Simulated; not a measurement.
# TlIr: a trial structure relaxed, part 4 of 4

Where does this trial cell of TlIr go when cell and atoms are let free?

DFT PBE, scalar-relativistic, plane waves, PAW. The steps go on from the part before.

## 8. Results

This closing draws on all 4 parts. Changes of volume or cell count from the first structure of part 1.

```
                              quantity                                                                      value
symmetry at the end (tolerance 0.05 Å)                                               space group P4/mmm (No. 123)
                     conventional cell  a = 3.152 Å, b = 3.152 Å, c = 3.712 Å, α = 90.00°, β = 90.00°, γ = 90.00°
                                volume                                                              18.44 Å³/atom
              energy over the elements                                                              +0.63 eV/atom
                       gap on the mesh                                                               none (metal)
```

In words: The space group P4/mmm (No. 123) is kept, and the volume per atom shrinks by 16.9 % from the first guess. The formation energy is positive, so the separate elements lie lower. No finished test with a distortion of lower symmetry is shown, so the end may be a saddle point. The runs treat Ir, Tl without spin-orbit coupling. Other magnetic orders were not searched.

Cost: 6 of the runs behind this (inputs of 2 atoms) took 1.8 s to 2.1 min of wall time each (median 12 s), on one thread of Intel Xeon Platinum 8259CL (Skylake/Cascade Lake). Of these: PBE single point (2 runs), 1.8 to 7.2 s each; PBE cell relaxation (3 runs), 4.6 s to 2.1 min each. The times give a sense of scale, and aren't a controlled comparison. The hosts were shared, and the program was a development build.
